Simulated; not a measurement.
The system is LaMgO3.

```
CELL_PARAMETERS angstrom
3.94579 0.00000 0.00000
0.00000 3.94579 0.00000
0.00000 0.00000 3.94579
ATOMIC_POSITIONS crystal
La 0.00000 0.00000 0.00000
Mg 0.50000 0.50000 0.50000
O 0.00000 0.50000 0.50000
O 0.50000 0.00000 0.50000
O 0.50000 0.50000 0.00000
```

The cell comes from a database or a generator and needn't be the stable form of this composition.

- Program: an electronic-structure code
- Task: relaxation of cell and atoms
- Functional: r2SCAN
- Potentials or basis: built-in PAW
- Cutoff: 500 eV (not typed: the program's choice for these potentials)
- k mesh: 7 × 7 × 7
- Occupations: fermi-dirac, width 0.05 eV
- Spin: no spin polarisation

At the start: volume 12.29 Å³/atom.

**Question.** Where does the relaxation end?

**Answer.** It ends after 6 steps and the volume is 11.96 Å³/atom (-2.7 %); space group Pm-3m (No. 221, to 0.05 Å).

The path:
```tsv
step	energy change (eV)	largest force (eV/Å)	volume (Å³)
1	0.0000	0.0000	61.43
2	-0.0199	0.0000	60.15
3	-0.0212	0.0000	59.76
4	-0.0204	0.0000	59.76
5	-0.0204	0.0000	59.79
6	-0.0204	0.0000	59.79
```

Final structure:
```cif
data_structure
_symmetry_space_group_name_H-M 'P 1'
_symmetry_Int_Tables_number 1
_cell_length_a 3.9102
_cell_length_b 3.9102
_cell_length_c 3.9102
_cell_angle_alpha 90.000
_cell_angle_beta 90.000
_cell_angle_gamma 90.000
_cell_volume 59.79
loop_
_atom_site_label
_atom_site_type_symbol
_atom_site_fract_x
_atom_site_fract_y
_atom_site_fract_z
_atom_site_occupancy
La1 La 0.00000 0.00000 0.00000 1
Mg1 Mg 0.50000 0.50000 0.50000 1
O1 O 0.00000 0.50000 0.50000 1
O2 O 0.50000 0.00000 0.50000 1
O3 O 0.50000 0.50000 0.00000 1
```

Caveat: the magnetic or orbital state may not be the lowest; the plane-wave basis is chosen anew once the cell has moved, so the energies of steps on either side of that aren't comparable; an odd number of electrons without spin polarisation forces a metal; a magnetic or distorted state may lie lower; the PAW data sets come from PBE, with cores solved anew for the run's functional, which leaves a small shift of forces and pressure.

Timing: the r2SCAN cell relaxation behind this (5 atoms in its input) took 17 s of wall time on 2 threads of Arm Neoverse V2, with a peak memory of 0.48 GiB. The command was `dft run input.yaml --threads 2 --pin off --max-ram 5632MiB --backend cpu --events-out ev --progress --plain --runs-dir out`. The host was shared, so the time is rough. The program was a development build.
